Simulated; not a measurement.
**C2H6B2O: one molecule under many settings**

Aim: run C2H6B2O under a spread of inputs, and see what each costs and gives.

Computed with an electronic-structure code, Gaussian basis. Level: the settings change from run to run.

## Step 1: The relaxed structure

The structure was relaxed beforehand with PBE0-D4 in a triple-zeta def2 set.

11 atoms, charge 0, spin multiplicity 1.

Atoms are counted from 1 here; the program's logs count them from 0.

Bond lengths: B1–C2 1.451 Å, B1–B4 1.757 Å, B1–H6 1.304 Å, B1–H7 1.184 Å, C2–C3 1.515 Å, C2–B4 1.709 Å, C2–H8 1.085 Å, C3–B4 1.552 Å, C3–H9 1.085 Å, C3–H10 1.088 Å, B4–O5 1.372 Å, B4–H6 1.410 Å, O5–H11 0.959 Å. Angles: C2–B1–B4 63.6°, C2–B1–H6 105.8°, C2–B1–H7 140.0°, B4–B1–H6 52.3°, B4–B1–H7 141.9°, H6–B1–H7 114.0°, B1–C2–C3 112.2°, B1–C2–B4 67.0°, B1–C2–H8 124.5°, C3–C2–B4 57.2°, C3–C2–H8 120.9°, B4–C2–H8 132.3°, C2–C3–B4 67.7°, C2–C3–H9 115.7°, C2–C3–H10 115.6°, B4–C3–H9 121.7°, B4–C3–H10 117.0°, H9–C3–H10 112.2° and more.

## Step 2: RPA/ANO-RCC-VTZP

This run has charge -1, multiplicity 2, restricted open-shell orbitals.

The input, in.yaml:

```yaml
crystal:
  periodic: [false, false, false]
  atoms:
    - {symbol: B, position_ang: [-1.321154, 0.533510, 0.291057]}
    - {symbol: C, position_ang: [-0.381577, -0.328316, 0.983558]}
    - {symbol: C, position_ang: [1.055710, -0.017595, 0.618699]}
    - {symbol: B, position_ang: [0.108933, 0.052973, -0.608929]}
    - {symbol: O, position_ang: [0.116986, -0.447389, -1.886447]}
    - {symbol: H, position_ang: [-0.602483, 1.266114, -0.514171]}
    - {symbol: H, position_ang: [-2.488488, 0.690769, 0.171576]}
    - {symbol: H, position_ang: [-0.644938, -1.265882, 1.461281]}
    - {symbol: H, position_ang: [1.472882, 0.877338, 1.069199]}
    - {symbol: H, position_ang: [1.743902, -0.859448, 0.663328]}
    - {symbol: H, position_ang: [1.005629, -0.558974, -2.228552]}
basis:
  gaussian: {orbitals: ANO-RCC-VTZP}
total_charge: -1
magnetization: {spin_polarized: false, initial_magnetization: 1}
hamiltonian: {xc: {name: HF}}
correlation: {method: rpa}
```

Started as:

```
$ dft run in.yaml --threads 2 --pin off --events-out ev --progress --plain --max-ram 4352MiB
```

What it wrote:

```text
Functional definition: HF
  name "HF"
  cite "Fock, Z. Phys. 61, 126 (1930) doi:10.1007/BF01340294"
  parent pbe
  exchange = exact_x
  correlation = 0
1354 factors; integrals over basis functions are off by at most 1.1e-3 eV
mean field evaluation 1: about -5536.2588 eV, gradient 2.9e1 eV
mean field evaluation 2: about -5536.4310 eV, gradient 2.9e1 eV
mean field evaluation 4: about -5539.5767 eV, gradient 4.8e0 eV
mean field evaluation 8: about -5539.7635 eV, gradient 4.8e-1 eV
mean field evaluation 16: about -5539.7686 eV, gradient 4.9e-6 eV
mean field evaluation 32: about -5539.7582 eV, gradient 3.0e-1 eV
mean field evaluation 64: about -5539.7090 eV, gradient 9.5e-1 eV
mean field evaluation 96: about -5539.7558 eV, gradient 1.8e-1 eV
mean field -5539.76857157 eV, -203.5827400152 hartree, gradient 7.9e-6 eV, S^2 0.750000; 11 other end points of the search recorded, 0 dependent functions left out
mean field evaluation 128: about -5539.7699 eV, gradient 1.3e-1 eV
mean field evaluation 160: about -5539.4491 eV, gradient 9.1e-1 eV
mean field evaluation 192: about -5539.7553 eV, gradient 5.1e-1 eV
5 core orbitals not correlated: weight in the atoms' cores, before any rotation towards them, 1.000 or more for the frozen orbitals, at most 0.000 for the correlated occupied ones
reference -5539.76857157 eV, -203.5827400152 hartree; 14, 13 occupied and 215, 216 virtual orbitals, 1354 factors
Total energy: -5565.75181511 eV, -204.5376066033 hartree
Relativity: scalar
```

It took 41 s on 2 threads of Arm Neoverse V2, shared host; peak memory 0.74 GiB.

## Step 3: B2PLYP/def2-SVPD

in.yaml, as its differences from that of step 2:

```diff
@@ -15,6 +15,3 @@
 basis:
-  gaussian: {orbitals: ANO-RCC-VTZP}
-total_charge: -1
-magnetization: {spin_polarized: false, initial_magnetization: 1}
-hamiltonian: {xc: {name: HF}}
-correlation: {method: rpa}
+  gaussian: {orbitals: def2-SVPD}
+hamiltonian: {xc: {name: B2PLYP}}
```

The command is unchanged.

What it wrote (excerpt; [...] marks lines left out):

```text
Functional definition: B2PLYP
  name "B2PLYP"
  cite "Grimme, J. Chem. Phys. 124, 034108 (2006) doi:10.1063/1.2148954"
  cite "Becke, Phys. Rev. A 38, 3098 (1988) doi:10.1103/PhysRevA.38.3098"
  cite "Lee, Yang & Parr, Phys. Rev. B 37, 785 (1988) doi:10.1103/PhysRevB.37.785"
[...]
1497 factors; integrals over basis functions are off by at most 1.0e-3 eV
[...]
mean field -5555.79746726 eV, -204.1717910672 hartree, gradient 5.3e-6 eV, S^2 0.000000; 0 other end points of the search recorded, 0 dependent functions left out
5 core orbitals not correlated: weight in the atoms' cores, before any rotation towards them, 1.000 or more for the frozen orbitals, at most 0.000 for the correlated occupied ones
reference -5555.79763788 eV, -204.1717973372 hartree; 13, 13 occupied and 133, 133 virtual orbitals, 1497 factors
second order -22.33749955 eV of doubles, -0.00000000 eV of singles
Total energy: -5561.82876276 eV, -204.3934370885 hartree
```

It took 4.3 s on 2 threads of Arm Neoverse V2, shared host; peak memory 0.38 GiB.

## Step 4: SPW92/6-31G*

Options: high accuracy.

in.yaml, as its differences from that of step 3:

```diff
@@ -15,3 +15,4 @@
 basis:
-  gaussian: {orbitals: def2-SVPD}
-hamiltonian: {xc: {name: B2PLYP}}
+  gaussian: {orbitals: "6-31G*"}
+hamiltonian: {xc: {name: SPW92}}
+accuracy: high
```

The command is unchanged.

What it wrote:

```text
Functional definition: SPW92
  name "SPW92"
  cite "Dirac, Proc. Camb. Phil. Soc. 26, 376 (1930) doi:10.1017/S0305004100016108"
  cite "Slater, Phys. Rev. 81, 385 (1951) doi:10.1103/PhysRev.81.385"
  cite "Perdew & Wang, Phys. Rev. B 45, 13244 (1992) doi:10.1103/PhysRevB.45.13244"
  exchange = slater_x
  correlation = pw_c
2064 factors; integrals over basis functions are off by at most 3.5e-9 eV
mean field evaluation 1: about -5509.9203 eV, gradient 7.0e1 eV
mean field evaluation 2: about -5487.0453 eV, gradient 1.2e2 eV
mean field evaluation 4: about -5520.7310 eV, gradient 6.3e0 eV
mean field evaluation 8: about -5520.8346 eV, gradient 1.7e-1 eV
mean field evaluation 16: about -5520.8346 eV, gradient 2.6e-5 eV
mean field -5520.83463234 eV, -202.8869305822 hartree, gradient 4.8e-8 eV, S^2 0.000000; 0 other end points of the search recorded, 0 dependent functions left out
reference -5520.83463487 eV, -202.8869306753 hartree; 18, 18 occupied and 69, 69 virtual orbitals, 2064 factors
Total energy: -5520.83463487 eV, -202.8869306753 hartree
```

Run time: 2.1 s. Hardware: 2 threads of Arm Neoverse V2, shared host.

## Step 5: B2PLYP/pcseg-2

Set apart from the defaults: density fitting with cc-pVTZ-jkfit, a grid of angular degree 23.

in.yaml, as its differences from that of step 4:

```diff
@@ -15,4 +15,4 @@
 basis:
-  gaussian: {orbitals: "6-31G*"}
-hamiltonian: {xc: {name: SPW92}}
-accuracy: high
+  gaussian: {orbitals: pcseg-2, fitting: {mean_field: cc-pVTZ-jkfit}, final_grid: {core_spheres: 8, valence_spheres: 7, degree: 23}}
+hamiltonian: {xc: {name: B2PLYP}}
+output: {forces: true}
```

Same command.

What it wrote (excerpt; [...] marks lines left out):

```text
Functional definition: B2PLYP
  name "B2PLYP"
  cite "Grimme, J. Chem. Phys. 124, 034108 (2006) doi:10.1063/1.2148954"
  cite "Becke, Phys. Rev. A 38, 3098 (1988) doi:10.1103/PhysRevA.38.3098"
  cite "Lee, Yang & Parr, Phys. Rev. B 37, 785 (1988) doi:10.1103/PhysRevB.37.785"
[...]
575 factors; integrals over basis functions are off by at most 7.9e-1 eV
[...]
mean field -5561.64726554 eV, -204.3867671888 hartree, gradient 1.5e-6 eV, S^2 0.000000; 0 other end points of the search recorded, 0 dependent functions left out
5 core orbitals not correlated: weight in the atoms' cores, before any rotation towards them, 1.000 or more for the frozen orbitals, at most 0.000 for the correlated occupied ones
reference -5561.64744734 eV, -204.3867738695 hartree; 13, 13 occupied and 216, 216 virtual orbitals, 575 factors
second order -25.71783290 eV of doubles, -0.00000000 eV of singles
[...]
Atom 1 at    -0.381577    -0.328316     0.983558 Å, force    -0.249628    -0.167833     0.224560 eV/Å
Atom 2 at     1.055710    -0.017595     0.618699 Å, force     0.298642     0.050994     0.003384 eV/Å
Atom 3 at     0.108933     0.052973    -0.608929 Å, force     0.087817     0.140438    -0.027721 eV/Å
Atom 4 at     0.116986    -0.447389    -1.886447 Å, force     0.072850    -0.063020    -0.138498 eV/Å
Atom 5 at    -0.602483     1.266114    -0.514171 Å, force    -0.027030    -0.151984     0.084125 eV/Å
Atom 6 at    -2.488488     0.690769     0.171576 Å, force     0.178788    -0.039348     0.020355 eV/Å
Atom 7 at    -0.644938    -1.265882     1.461281 Å, force     0.033249     0.121007    -0.069786 eV/Å
Atom 8 at     1.472882     0.877338     1.069199 Å, force    -0.050029    -0.127626    -0.052596 eV/Å
Atom 9 at     1.743902    -0.859448     0.663328 Å, force    -0.086143     0.107590    -0.003588 eV/Å
Atom 10 at     1.005629    -0.558974    -2.228552 Å, force    -0.055482    -0.007153    -0.007024 eV/Å
Dipole moment:     0.356297    -0.010739    -0.006095 e Å
```

Wall time 7 s (2 threads of Arm Neoverse V2, shared host); peak memory 0.59 GiB.

Largest force 0.375 eV/Å, dipole 1.71 D.

## Step 6: r2SCAN/cc-pVTZ-DK

This run has unrestricted orbitals, coordinates scaled by 0.92, high accuracy.

The input, in.yaml:

```yaml
crystal:
  periodic: [false, false, false]
  atoms:
    - {symbol: B, position_ang: [-1.215462, 0.490829, 0.267772]}
    - {symbol: C, position_ang: [-0.351051, -0.302051, 0.904874]}
    - {symbol: C, position_ang: [0.971253, -0.016187, 0.569203]}
    - {symbol: B, position_ang: [0.100218, 0.048735, -0.560215]}
    - {symbol: O, position_ang: [0.107627, -0.411598, -1.735531]}
    - {symbol: H, position_ang: [-0.554285, 1.164825, -0.473037]}
    - {symbol: H, position_ang: [-2.289409, 0.635507, 0.157850]}
    - {symbol: H, position_ang: [-0.593343, -1.164611, 1.344378]}
    - {symbol: H, position_ang: [1.355052, 0.807151, 0.983663]}
    - {symbol: H, position_ang: [1.604389, -0.790692, 0.610262]}
    - {symbol: H, position_ang: [0.925179, -0.514256, -2.050268]}
basis:
  gaussian: {orbitals: cc-pVTZ-DK}
magnetization: {spin_polarized: true, initial_magnetization: 0}
hamiltonian: {xc: {name: r2SCAN}}
accuracy: high
output: {forces: true}
```

The command is unchanged.

What it wrote (excerpt; [...] marks lines left out):

```text
Functional definition: r2SCAN
  name "r2SCAN"
  cite "Furness, Kaplan, Ning, Perdew & Sun, J. Phys. Chem. Lett. 11, 8208 (2020) doi:10.1021/acs.jpclett.0c02405"
  cite "Furness, Kaplan, Ning, Perdew & Sun, J. Phys. Chem. Lett. 11, 9248 (2020) doi:10.1021/acs.jpclett.0c03077"
  parent r2scan
[...]
4053 factors; integrals over basis functions are off by at most 3.1e-9 eV
[...]
mean field -5570.57321661 eV, -204.7147898403 hartree, gradient 1.5e-8 eV, S^2 0.000000; 0 other end points of the search recorded, 0 dependent functions left out
[...]
reference -5570.57321968 eV, -204.7147899531 hartree; 18, 18 occupied and 216, 216 virtual orbitals, 4053 factors
Total energy: -5570.57321968 eV, -204.7147899531 hartree
Relativity: scalar
Atom 0 at    -1.215462     0.490829     0.267772 Å, force    -3.256462     2.809556    -0.553197 eV/Å
Atom 1 at    -0.351051    -0.302051     0.904874 Å, force    -0.045159    -1.331901     3.243278 eV/Å
Atom 2 at     0.971253    -0.016187     0.569203 Å, force     3.081585     0.192041     0.762135 eV/Å
Atom 3 at     0.100218     0.048735    -0.560215 Å, force    -0.683242     1.827768     0.742219 eV/Å
Atom 4 at     0.107627    -0.411598    -1.735531 Å, force    -4.297853    -1.869314    -4.290440 eV/Å
Atom 5 at    -0.554285     1.164825    -0.473037 Å, force     0.099108     1.835947    -0.852239 eV/Å
Atom 6 at    -2.289409     0.635507     0.157850 Å, force    -2.901898     0.352662    -0.293434 eV/Å
Atom 7 at    -0.593343    -1.164611     1.344378 Å, force    -0.964411    -3.302024     1.780417 eV/Å
Atom 8 at     1.355052     0.807151     0.983663 Å, force     1.601922     3.115499     1.541216 eV/Å
Atom 9 at     1.604389    -0.790692     0.610262 Å, force     2.592450    -2.848575     0.166236 eV/Å
Atom 10 at     0.925179    -0.514256    -2.050268 Å, force     4.773962    -0.781659    -2.246191 eV/Å
Dipole moment:     0.382882    -0.040310    -0.056476 e Å
```

It took 39 s on 2 threads of Arm Neoverse V2, shared host; peak memory 1.7 GiB.

Largest force 6.354 eV/Å, dipole 1.87 D, ⟨S²⟩ 0.000.

## Step 7: BLYP/cc-pVTZ-DK

This run has coordinates scaled by 1.25, finite nuclei, D3(BJ) with three-body dispersion.

The input, in.yaml:

```yaml
crystal:
  periodic: [false, false, false]
  atoms:
    - {symbol: B, position_ang: [-1.651443, 0.666887, 0.363821]}
    - {symbol: C, position_ang: [-0.476971, -0.410395, 1.229448]}
    - {symbol: C, position_ang: [1.319637, -0.021994, 0.773374]}
    - {symbol: B, position_ang: [0.136166, 0.066216, -0.761162]}
    - {symbol: O, position_ang: [0.146233, -0.559236, -2.358059]}
    - {symbol: H, position_ang: [-0.753104, 1.582643, -0.642713]}
    - {symbol: H, position_ang: [-3.110610, 0.863461, 0.214470]}
    - {symbol: H, position_ang: [-0.806172, -1.582352, 1.826601]}
    - {symbol: H, position_ang: [1.841103, 1.096673, 1.336499]}
    - {symbol: H, position_ang: [2.179877, -1.074310, 0.829160]}
    - {symbol: H, position_ang: [1.257036, -0.698718, -2.785690]}
basis:
  gaussian: {orbitals: cc-pVTZ-DK, nuclear_model: gaussian}
hamiltonian: {xc: {name: BLYP}, dispersion: d3bjatm}
output: {forces: true}
```

The command is unchanged.

What it wrote (excerpt; [...] marks lines left out):

```text
Functional definition: BLYP
  name "BLYP"
  cite "Becke, Phys. Rev. A 38, 3098 (1988) doi:10.1103/PhysRevA.38.3098"
  cite "Lee, Yang & Parr, Phys. Rev. B 37, 785 (1988) doi:10.1103/PhysRevB.37.785"
[...]
1283 factors; their error is unknown
[...]
mean field -5564.40720601 eV, -204.4881931303 hartree, gradient 1.7e-5 eV, S^2 0.000000; 0 other end points of the search recorded, 0 dependent functions left out
[...]
reference -5564.40762824 eV, -204.4882086470 hartree; 18, 18 occupied and 216, 216 virtual orbitals, 1283 factors
Total energy: -5564.92295349 eV, -204.5071465006 hartree
Relativity: scalar
Atom 0 at    -1.651443     0.666887     0.363821 Å, force     2.169680    -2.056395     0.207852 eV/Å
Atom 1 at    -0.476971    -0.410395     1.229448 Å, force    -0.914318     0.639012    -1.928752 eV/Å
Atom 2 at     1.319637    -0.021994     0.773374 Å, force    -1.172486    -0.030387    -0.643728 eV/Å
Atom 3 at     0.136166     0.066216    -0.761162 Å, force     0.918942    -1.239167    -0.194573 eV/Å
Atom 4 at     0.146233    -0.559236    -2.358059 Å, force     3.890985     1.161325     2.576042 eV/Å
Atom 5 at    -0.753104     1.582643    -0.642713 Å, force    -0.335921    -1.960404     1.171791 eV/Å
Atom 6 at    -3.110610     0.863461     0.214470 Å, force     3.457617    -0.507797     0.309912 eV/Å
Atom 7 at    -0.806172    -1.582352     1.826601 Å, force     1.000790     3.497957    -1.950998 eV/Å
Atom 8 at     1.841103     1.096673     1.336499 Å, force    -1.760464    -3.474777    -1.633213 eV/Å
Atom 9 at     2.179877    -1.074310     0.829160 Å, force    -2.838170     3.170094    -0.164686 eV/Å
Atom 10 at     1.257036    -0.698718    -2.785690 Å, force    -4.416654     0.800539     2.250355 eV/Å
Dipole moment:     0.301640     0.005640     0.097649 e Å
```

Run time: 3.4 s. Hardware: 2 threads of Arm Neoverse V2, shared host; peak memory 0.26 GiB.

Largest force 5.021 eV/Å, dipole 1.52 D.

## Step 8: r2SCAN0/ANO-RCC-VTZP

This run has a grid of angular degree 11, D3(BJ) dispersion.

The input, in.yaml:

```yaml
crystal:
  periodic: [false, false, false]
  atoms:
    - {symbol: B, position_ang: [-1.321154, 0.533510, 0.291057]}
    - {symbol: C, position_ang: [-0.381577, -0.328316, 0.983558]}
    - {symbol: C, position_ang: [1.055710, -0.017595, 0.618699]}
    - {symbol: B, position_ang: [0.108933, 0.052973, -0.608929]}
    - {symbol: O, position_ang: [0.116986, -0.447389, -1.886447]}
    - {symbol: H, position_ang: [-0.602483, 1.266114, -0.514171]}
    - {symbol: H, position_ang: [-2.488488, 0.690769, 0.171576]}
    - {symbol: H, position_ang: [-0.644938, -1.265882, 1.461281]}
    - {symbol: H, position_ang: [1.472882, 0.877338, 1.069199]}
    - {symbol: H, position_ang: [1.743902, -0.859448, 0.663328]}
    - {symbol: H, position_ang: [1.005629, -0.558974, -2.228552]}
basis:
  gaussian: {orbitals: ANO-RCC-VTZP, final_grid: {core_spheres: 5, valence_spheres: 4, degree: 11}}
hamiltonian: {xc: {name: r2SCAN0}, dispersion: d3bj}
output: {forces: true}
```

The command is unchanged.

What it wrote (excerpt; [...] marks lines left out):

```text
Warning: the engine holds no damping parameters fitted to this dispersion correction and functional, so the run takes those fitted to r2scan0 beside the three-body term, which d3bj leaves out (hamiltonian.dispersion, under Limitations)
Functional definition: r2SCAN0
  name "r2SCAN0"
  cite "Bursch, Neugebauer, Ehlert & Grimme, J. Chem. Phys. 156, 134105 (2022) doi:10.1063/5.0086040"
  cite "Furness, Kaplan, Ning, Perdew & Sun, J. Phys. Chem. Lett. 11, 8208 (2020) doi:10.1021/acs.jpclett.0c02405"
  cite "Furness, Kaplan, Ning, Perdew & Sun, J. Phys. Chem. Lett. 11, 9248 (2020) doi:10.1021/acs.jpclett.0c03077"
  parent r2scan
[...]
1548 factors; their error is unknown
[...]
mean field -5572.66925431 eV, -204.7918178050 hartree, gradient 6.6e-5 eV, S^2 0.000000; 0 other end points of the search recorded, 0 dependent functions left out
[...]
reference -5572.66926655 eV, -204.7918182548 hartree; 18, 18 occupied and 216, 216 virtual orbitals, 1548 factors
Total energy: -5572.73105025 eV, -204.7940887638 hartree
Relativity: scalar
Atom 0 at    -1.321154     0.533510     0.291057 Å, force    -0.007570    -0.060436    -0.047092 eV/Å
Atom 1 at    -0.381577    -0.328316     0.983558 Å, force     0.001866    -0.027373    -0.018316 eV/Å
Atom 2 at     1.055710    -0.017595     0.618699 Å, force     0.140296    -0.027752     0.092526 eV/Å
Atom 3 at     0.108933     0.052973    -0.608929 Å, force     0.066130    -0.057910    -0.104189 eV/Å
Atom 4 at     0.116986    -0.447389    -1.886447 Å, force     0.259458     0.088097     0.149715 eV/Å
Atom 5 at    -0.602483     1.266114    -0.514171 Å, force    -0.063464    -0.013944     0.023639 eV/Å
Atom 6 at    -2.488488     0.690769     0.171576 Å, force     0.136393    -0.014073     0.024377 eV/Å
Atom 7 at    -0.644938    -1.265882     1.461281 Å, force     0.041018     0.152777    -0.092383 eV/Å
Atom 8 at     1.472882     0.877338     1.069199 Å, force    -0.145686    -0.160168    -0.075531 eV/Å
Atom 9 at     1.743902    -0.859448     0.663328 Å, force    -0.141780     0.136923    -0.043747 eV/Å
Atom 10 at     1.005629    -0.558974    -2.228552 Å, force    -0.286660    -0.016141     0.091001 eV/Å
Dipole moment:     0.351160    -0.014253    -0.000834 e Å
```

Run time: 12 s. Hardware: 2 threads of Arm Neoverse V2, shared host; peak memory 0.85 GiB.

Largest force 0.312 eV/Å, dipole 1.69 D.

## Step 9: PBE-QIDH/6-31G

in.yaml, as its differences from that of step 8:

```diff
@@ -15,4 +15,3 @@
 basis:
-  gaussian: {orbitals: ANO-RCC-VTZP, final_grid: {core_spheres: 5, valence_spheres: 4, degree: 11}}
-hamiltonian: {xc: {name: r2SCAN0}, dispersion: d3bj}
-output: {forces: true}
+  gaussian: {orbitals: 6-31G}
+hamiltonian: {xc: {name: PBE-QIDH}}
```

Launched as before.

What it wrote (excerpt; [...] marks lines left out):

```text
Functional definition: PBE-QIDH
  name "PBE-QIDH"
  cite "Brémond, Sancho-García, Pérez-Jiménez & Adamo, J. Chem. Phys. 141, 031101 (2014) doi:10.1063/1.4890314"
  cite "Perdew, Burke & Ernzerhof, Phys. Rev. Lett. 77, 3865 (1996) doi:10.1103/PhysRevLett.77.3865"
[...]
773 factors; integrals over basis functions are off by at most 2.4e-4 eV
[...]
mean field -5553.39152523 eV, -204.0833743283 hartree, gradient 3.5e-6 eV, S^2 0.000000; 0 other end points of the search recorded, 0 dependent functions left out
5 core orbitals not correlated: weight in the atoms' cores, before any rotation towards them, 1.000 or more for the frozen orbitals, at most 0.000 for the correlated occupied ones
reference -5553.39153259 eV, -204.0833745988 hartree; 13, 13 occupied and 39, 39 virtual orbitals, 773 factors
second order -13.13129232 eV of doubles, -0.00000000 eV of singles
Total energy: -5557.76863003 eV, -204.2442299629 hartree
```

Run time: 1.2 s. Hardware: 2 threads of Arm Neoverse V2, shared host.

## Step 10: All runs side by side

```
               level  charge  multiplicity  geometry  functions  energy (eV)   time
    RPA/ANO-RCC-VTZP      -1             2   relaxed        234    -5565.752   41 s
    B2PLYP/def2-SVPD       0             1   relaxed        151    -5561.829  4.3 s
        SPW92/6-31G*       0             1   relaxed         87    -5520.835  2.1 s
      B2PLYP/pcseg-2       0             1   relaxed        234    -5568.591    7 s
   r2SCAN/cc-pVTZ-DK       0             1    scaled        234    -5570.573   39 s
     BLYP/cc-pVTZ-DK       0             1    scaled        234    -5564.923  3.4 s
r2SCAN0/ANO-RCC-VTZP       0             1   relaxed        234    -5572.731   12 s
      PBE-QIDH/6-31G       0             1   relaxed         57    -5557.769  1.2 s
```

## Step 11: What came out

| quantity | value |
| --- | --- |
| runs | 8 |
| quickest | PBE-QIDH/6-31G, 1.2 s |
| slowest | RPA/ANO-RCC-VTZP, 41 s |
| spread of total energies, same state and geometry | 51.9 eV |
| dipole, same state and geometry | 1.69 to 1.71 D |

**Reading.** RPA/ANO-RCC-VTZP took 34 times as long as PBE-QIDH/6-31G. The jobs differ in tasks and options as well as level. The totals spread over 52 eV; they can't be compared across methods or bases. At the PBE0-D4/def2-TZVP geometry and in the same state, runs without warnings or point charges leave forces up to 0.38 eV/Å (B2PLYP/pcseg-2), against 6.4 eV/Å where the atoms were moved.
